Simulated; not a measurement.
# AlNi3: debugging inputs

This session on AlNi3 sets out to alter the input in ways that users do by mistake, and trace each outcome to its cause.

Computed with an electronic-structure code (DFT PBEsol, scalar-relativistic, plane waves, PAW for the base; runs at other levels say so in their headings and inputs, unless a step's input says otherwise).

1 further run of the same task is left out (it didn't finish).

### Step 1. The system as given

Symmetry: Fm-3m, No. 225, cubic system. The conventional cell has a = 5.604 Å, b = 5.604 Å, c = 5.604 Å, α = 90.00°, β = 90.00°, γ = 90.00°. Al (site symmetry m-3m) is surrounded by 8 Ni at 2.43 Å. Around Ni (site symmetry -43m) lie 4 Al at 2.43 Å and 4 Ni at 2.43 Å. Around Ni (site symmetry m-3m) lie 8 Ni at 2.43 Å.

Structure file:

```xyz
4
Lattice="0.0000 2.8019 2.8019 2.8019 0.0000 2.8019 2.8019 2.8019 0.0000" Properties=species:S:1:pos:R:3 pbc="T T T"
Al    2.8019    2.8019    2.8019
Ni    1.4009    1.4009    1.4009
Ni    0.0000    0.0000    0.0000
Ni    4.2028    4.2028    4.2028
```

The structure comes from the Materials Project (structure only); it is used as listed.

### Step 2. The base run, which the others are set against

Input file input.yaml:

```yaml
crystal:
  lattice:
    - [0.0, 2.8018887551, 2.8018887551]
    - [2.8018887551, 0.0, 2.8018887551]
    - [2.8018887551, 2.8018887551, 0.0]
  atoms:
    - { symbol: Al, position: [0.5, 0.5, 0.5] }
    - { symbol: Ni, position: [0.25, 0.25, 0.25] }
    - { symbol: Ni, position: [0.0, 0.0, 0.0] }
    - { symbol: Ni, position: [0.75, 0.75, 0.75] }
basis:
  ecutwfc: 420
kpoints:
  mp_grid: { grid: [14, 14, 14] }
hamiltonian:
  xc: pbesol
scf:
  occupations: { method: gaussian, width: 0.1 }
output:
  forces: true
  stress: true
  eigenvalues: true
  populations: true
  write_density: true
  write_potential: true
  elf: true
  volumetric_format: npy
```

It was run beforehand and gave: -4485.2501 eV/atom at zero smearing, pressure -0.74 GPa, largest force 0.000 eV/Å, no gap on the mesh, in 7 SCF cycles and 8.9 s.

Besides its fault, a trial may differ from the base in small things (no populations, a cap on cycles, a coarser mesh, a wider smearing) that keep it short.

### Step 3. Trial 1: an altered input

Edit input.yaml of step 2 so:

```diff
@@ -18,2 +18,3 @@
   occupations: { method: gaussian, width: 0.1 }
+  max_iter: 1
 output:
@@ -22,6 +23 @@
   eigenvalues: true
-  populations: true
-  write_density: true
-  write_potential: true
-  elf: true
-  volumetric_format: npy
```

Run with:

```bash
$ dft run input.yaml --threads 1 --pin off --max-ram 2560MiB --backend cpu --events-out ev --progress --plain --runs-dir out
```

The program printed:

```text
Warning: RAYON_NUM_THREADS=1 ignored (pool sized by the plan → 1); use --threads N
Engine: dft, x86_64-unknown-linux-gnu
Pseudopotentials: kind: paw
Pseudopotential: Al, paw, valence charge 3, recommended cutoff 420 eV (normal), Al.paw
Pseudopotential: Ni, paw, valence charge 18, recommended cutoff 420 eV (normal), Ni.paw
Functional definition: PBEsol
  exchange = pbesol_x
  correlation = pbesol_c
Crystal: 4 atoms, lattice volume = 43.993 Å³
Basis set: ecut = 420 eV, 869 PW (Γ), exchange–correlation on 54×54×54 points (8 copies of the dense FFT grid, shifted against one another)
Bands: 35, of which v1, the nominal top of the filled ones, is band 29 counted from 1 (28 counted from 0)
Symmetry: 48 space group operations
Space group: Fm-3m (ITA 225), of the structure as read, at distance tolerance 3.5e-5 Å
k-points: 104 of 2744
Non-local potential: Al, projectors of the file, l = 0: 2, l = 1: 2, l = 2: 1
Non-local potential: Ni, projectors of the file, l = 0: 3, l = 1: 2, l = 2: 3, l = 3: 1
PAW form: soft (Blöchl's): semilocal exchange-correlation on the pseudo side does not see the compensation charge
PAW frozen core: Al, regenerated for the run's functional, and the local potential with it (the file was generated under x = pbe(κ = 0.804, μ = 0.2195149727645171), c = pbe(β = 0.06672455060314922))
PAW frozen core: Ni, regenerated for the run's functional, and the local potential with it (the file was generated under x = pbe(κ = 0.804, μ = 0.2195149727645171), c = pbe(β = 0.06672455060314922))
PAW one-centre angular grid: Al, 110 points (default); XC on 64 Gauss nodes
PAW one-centre angular grid: Ni, 590 points (default); XC on 64 Gauss nodes
Initial density: superposition of atomic densities (neutral atoms: chi_scale 0, normalization atom), corrected by the library's trained network
Initial wavefunctions: pseudopotential atomic-orbital guess
Functional: x = pbesol(κ = 0.804, μ = 0.12345679012345678), c = pbesol(β = 0.046)
SCF iter   1: F=—  HF=-17941.036409 eV  |F-HF|=—  |Δ(HF+E_count)|=         —  Δρ=2.95e-2  dr2=2.51e-1  ethr=1.77e-3  ⟨swp⟩=5.2  Hψ=32470  notcnv=0
preconditioner: auto → Kerker (q_TF=auto, 2.849 Å⁻¹)  [metal: Δε(μ)=0.012 eV  Ē_g=7.531 eV  σ=0.100 eV  W_gap=0.07  n_scr=14 (ndim 8)  ℏωp=32.2 eV  f_vac=0.001  D(μ)=2.58/eV (n_scr^D=26)]
Error: did not converge after 1 iterations: dr2 = 2.51e-1 (threshold 1.00e-7), under the density mixer `msr1`, which `scf.mixing.algorithm: auto` chose by the deck's other keys (type `scf.mixing.algorithm: msr1` to keep it); raise `scf.max_iter`, which need not help a stalled SCF, or adjust the mixing (`scf.mixing`) or, under a smearing, its width (`scf.occupations.width`, in either direction: another width is another result); this SCF holds its density and magnetisation to the symmetry operations that it keeps, and cannot end on a state that breaks one of them: if the state sought breaks one, re-run with `crystal.symmetry.detect: false`, without `crystal.symmetry.time_reversal: true`, on a non-collinear deck whose state breaks time reversal, with `crystal.symmetry.time_reversal: false` beside it (there exact exchange or a DFT+U term alone can polarise the run; a magnetic state wants starting moments), where the deck allows it (that run may end on another state, and need not converge either); this run sums exchange and correlation on more points than the dense box has (`basis.xc_grid`), where a deck that converges on the dense box may not converge: try another level (where the key is left out runs that use forces, runs that use the stress, dielectric runs by a finite field, finite-displacement phonons, runs of phonons.displacement_patterns under a GGA or a meta-GGA, phonons by method: dfpt, dielectric runs by the response, runs on support functions, runs on PAW files under a meta-GGA or a hybrid on one, runs at kind: all_electron or under a hybrid on a GGA, runs under a text's formulas of a gradient, and runs on PAW files that evaluate rPW86 or Becke's exchange or LYP's correlation can take a finer level, which can go by the root key accuracy; a number is taken as typed), or, where it is served, `1`, the dense box, on which forces and the stress change with where the atoms sit on the grid; a lower level also moves a field's Born charges, by the response (dielectric, § Limitations, in the input reference) or by a finite field; under a meta-GGA, try another mixer (`scf.mixing.algorithm: anderson` or `broyden`); mind that the stability of the state on which such a run converges can go unchecked at the default of `scf.lower_state_search`; see `basis.xc_grid`, Limitations — the other mixer that `auto` picks from is left to try (`scf.mixing.algorithm: broyden`); it can need more iterations, either can converge an SCF that the other leaves open, and the two can end on different states; the input reference at `scf.mixing.algorithm` says more, and from which start to try it
```

It took 2.9 s on 1 thread of Intel Xeon at 2.70GHz, shared host; peak memory 0.39 GiB.

Cause: The run did not converge. The fault is too few SCF iterations allowed. The limit came before the density residual met its threshold. The cure is a higher limit, or the default one.

### Step 4. Trial 2: the input is changed

Edit input.yaml of step 2 so:

```diff
@@ -13,3 +13,3 @@
 kpoints:
-  mp_grid: { grid: [14, 14, 14] }
+  mp_grid: { grid: [1, 1, 1] }
 hamiltonian:
@@ -22,6 +22 @@
   eigenvalues: true
-  populations: true
-  write_density: true
-  write_potential: true
-  elf: true
-  volumetric_format: npy
```

Run with:

```bash
$ dft run input.yaml --threads 1 --pin off --max-ram 2560MiB --backend cpu --events-out ev --progress --plain --runs-dir out
```

The program printed:

```text
Warning: RAYON_NUM_THREADS=1 ignored (pool sized by the plan → 1); use --threads N
Engine: dft, x86_64-unknown-linux-gnu
Pseudopotentials: kind: paw
Pseudopotential: Al, paw, valence charge 3, recommended cutoff 420 eV (normal), Al.paw
Pseudopotential: Ni, paw, valence charge 18, recommended cutoff 420 eV (normal), Ni.paw
Functional definition: PBEsol
  exchange = pbesol_x
  correlation = pbesol_c
Crystal: 4 atoms, lattice volume = 43.993 Å³
Basis set: ecut = 420 eV, 869 PW (Γ), exchange–correlation on 54×54×54 points (8 copies of the dense FFT grid, shifted against one another)
Bands: 35, of which v1, the nominal top of the filled ones, is band 29 counted from 1 (28 counted from 0)
Symmetry: 48 space group operations
Space group: Fm-3m (ITA 225), of the structure as read, at distance tolerance 3.5e-5 Å
k-points: 1
Non-local potential: Al, projectors of the file, l = 0: 2, l = 1: 2, l = 2: 1
Non-local potential: Ni, projectors of the file, l = 0: 3, l = 1: 2, l = 2: 3, l = 3: 1
PAW form: soft (Blöchl's): semilocal exchange-correlation on the pseudo side does not see the compensation charge
PAW frozen core: Al, regenerated for the run's functional, and the local potential with it (the file was generated under x = pbe(κ = 0.804, μ = 0.2195149727645171), c = pbe(β = 0.06672455060314922))
PAW frozen core: Ni, regenerated for the run's functional, and the local potential with it (the file was generated under x = pbe(κ = 0.804, μ = 0.2195149727645171), c = pbe(β = 0.06672455060314922))
PAW one-centre angular grid: Al, 110 points (default); XC on 64 Gauss nodes
PAW one-centre angular grid: Ni, 590 points (default); XC on 64 Gauss nodes
Initial density: superposition of atomic densities (neutral atoms: chi_scale 0, normalization atom), corrected by the library's trained network
Initial wavefunctions: pseudopotential atomic-orbital guess
Functional: x = pbesol(κ = 0.804, μ = 0.12345679012345678), c = pbesol(β = 0.046)
SCF iter   1: F=—  HF=-17934.655211 eV  |F-HF|=—  |Δ(HF+E_count)|=         —  Δρ=1.00e-1  dr2=3.05e0  ethr=1.77e-3  ⟨swp⟩=7.0  Hψ=128  notcnv=0
preconditioner: auto → none  [insulator: Δε(μ)=5.795 eV  Ē_g=8.300 eV  σ=0.100 eV  W_gap=0.83  n_scr=14 (ndim 8)  ℏωp=32.2 eV  f_vac=0.001  D(μ)=21.20/eV (n_scr^D=608)  ε∞_Penn≈16.0]
SCF iter   2: F=—  HF=-17934.170257 eV  |F-HF|=—  |Δ(HF+E_count)|=   4.85e-1  Δρ=2.32e-2  dr2=1.01e-1  ethr=1.77e-3  ⟨swp⟩=2.0  Hψ=59  notcnv=0
SCF iter   3: F=—  HF=-17934.119382 eV  |F-HF|=—  |Δ(HF+E_count)|=   5.09e-2  Δρ=1.44e-2  dr2=5.68e-2  ethr=1.78e-4  ⟨swp⟩=2.0  Hψ=69  notcnv=0
SCF iter   4: F=—  HF=-17934.108078 eV  |F-HF|=—  |Δ(HF+E_count)|=   1.13e-2  Δρ=2.43e-3  dr2=1.18e-3  ethr=9.97e-5  ⟨swp⟩=2.0  Hψ=56  notcnv=0
SCF iter   5: F=—  HF=-17934.107903 eV  |F-HF|=—  |Δ(HF+E_count)|=   1.75e-4  Δρ=6.49e-4  dr2=9.65e-5  ethr=2.08e-6  ⟨swp⟩=2.0  Hψ=69  notcnv=0
SCF iter   6: F=—  HF=-17934.107900 eV  |F-HF|=—  |Δ(HF+E_count)|=   2.81e-6  Δρ=4.63e-5  dr2=8.19e-7  ethr=1.69e-7  ⟨swp⟩=3.0  Hψ=53  notcnv=0
SCF iter   7: F=-17934.107900 eV  HF=-17934.107900 eV  |F-HF|=6.11e-9  |Δ(HF+E_count)|=   1.08e-7  Δρ=5.58e-6  dr2=1.00e-8  ethr=1.75e-10  ⟨swp⟩=6.0  Hψ=172  notcnv=0
SCF 1 converged in 7 iterations: F = -17934.107900 eV  dr2 = 1.00e-8
SCF converged after 7 iterations
Free energy (F): -17934.107900 eV
Harris-Foulkes:  -17934.107900 eV  (|F-HF|=6.11e-9)
Internal energy: -17934.001897 eV  (E = F + TS)
E sigma→0 (E₀):  -17934.054898 eV
Entropy (-TS):   -0.106003 eV (-26.501 meV/atom)
Fermi energy:    21.900972 eV
--- Per-component energies (eV) ---
  E_band       = -848.019531
  E_kinetic    = 901.087938
  E_local      = -11942.387521  (includes V_loc(G=0)·N_el)
  E_nonlocal   = 1948.889854
  E_hartree    = 5115.795965
  E_xc         = -293.778871
  E_vxc        = -358.460500  (∫ρ·V_xc dr)
  E_paw        = -5269.086579  (= ΣΔE_a)
  E_vpaw       = -1628.747847  (= ΣTr[D̂ρ^β])
  E_aug_tail   = 0.001426  (compensation charges beyond the density's cutoff)
  E_ewald      = -8395.135113
  E_core_change = 0.611006  (= ΣΔE_core)
  E_smearing   = -0.106003  (= −TS)
  E_closure    = 0.000000  (closes the sum)
  Σ components = -17934.107900   (vs F -17934.107900, Δ=0.00e0)
--- Forces (eV/Å), atoms counted from 1 ---
  atom   1  Al    -0.00000000    -0.00000000     0.00000000
  atom   2  Ni    -0.00000000    -0.00000000     0.00000000
  atom   3  Ni    -0.00000000    -0.00000000    -0.00000000
  atom   4  Ni    -0.00000000    -0.00000000     0.00000000
  max |Σ_I F_I| component: 5.25e-24 eV/Å
--- Stress (GPa, compression-positive) ---
        3.239974       0.000000       0.000000
       -0.000000       3.239974       0.000000
       -0.000000      -0.000000       3.239974
  P = ⅓ Tr σ = 3.2400 GPa (32.400 kbar)
--- Band table (eV) ---
  k-point 0: bands = ["-85.4529", "-85.0396", "-85.0341", "-46.0553", "-46.0553", "-46.0553", "-45.6529", "-45.6529", "-45.6529", "-45.6159", "-45.6159", "-45.6159", "6.0076", "13.3665", "13.3665", "13.4208", "13.4208", "13.4208", "14.3844", "14.3844", "14.3844", "16.3932", "16.3932", "16.3932", "16.5873", "16.5873", "16.9968", "16.9968", "21.9694", "21.9694", "21.9694", "22.4349", "22.4349", "22.4349", "23.2058"]
```

It took 0.62 s on 1 thread of Intel Xeon at 2.70GHz, shared host; peak memory 0.29 GiB.

**Diagnosis.** The run ends without an error, yet its numbers are not those of the crystal and state that were meant. The fault is one k-point for a metal. One point can't sample a Fermi surface. It gives an energy at zero smearing 1.74 eV per atom above the sound run's and a pressure of 3.2 GPa against -0.7. Remedy: a converged mesh.

### Step 5. Trial 3

Edit input.yaml of step 2 so:

```diff
@@ -16,2 +16,3 @@
   xc: pbesol
+  hubbard: { sites: [{ species: Fe, l: d, u_eff: 4.0 }] }
 scf:
@@ -22,6 +23 @@
   eigenvalues: true
-  populations: true
-  write_density: true
-  write_potential: true
-  elf: true
-  volumetric_format: npy
```

Run with:

```bash
$ dft run input.yaml --threads 1 --pin off --max-ram 2560MiB --backend cpu --events-out ev --progress --plain --runs-dir out
```

The program printed:

```text
Error: inconsistent input (hamiltonian.hubbard.sites[].species, crystal.atoms): hamiltonian.hubbard: Fe is not a species of this cell
```

It took 0.2 s on 1 thread of Intel Xeon at 2.70GHz, shared host; peak memory 0.089 GiB.

What went wrong: The input was turned down. The fault is a Hubbard U on a species that isn't in the cell. The entry names no atom of the cell. The cure is the entry removed.

### Step 6. Trial 4

Edit input.yaml of step 2 so:

```diff
@@ -18,2 +18,3 @@
   occupations: { method: gaussian, width: 0.1 }
+  smearing: 0.1
 output:
@@ -22,6 +23 @@
   eigenvalues: true
-  populations: true
-  write_density: true
-  write_potential: true
-  elf: true
-  volumetric_format: npy
```

Run with:

```bash
$ dft run input.yaml --threads 1 --pin off --max-ram 2560MiB --backend cpu --events-out ev --progress --plain --runs-dir out
```

The program printed:

```text
Error: YAML parse error: error: line 19 column 3: unknown field `smearing`, expected one of max_iter, algorithm, n_extra_bands, self_checks, convergence, lower_state_search, omitted_lower_state_checks, lower_solution_reach, mixing, occupations, eigensolver, initial_density, exx
  --> <input>:19:3
   |
17 | scf:
18 |   occupations: { method: gaussian, width: 0.1 }
19 |   smearing: 0.1
   |   ^ unknown field `smearing`, expected one of max_iter, algorithm, n_extra_bands, self_checks, convergence, lower_state_search, omitted_lower_state_checks, lower_solution_reach, mixing, occupations, eigensolver, initial_density, exx
20 | output:
21 |   forces: true
   |
```

It took 0.03 s on 1 thread of Intel Xeon at 2.70GHz, shared host; peak memory 0.027 GiB.

**Diagnosis.** The program refused the input before any cycle. The fault is a key that the program doesn't know. The parser takes only the keys that it knows. Remedy: the key removed, its setting being given under the right name.

[end of part 1 of 2]
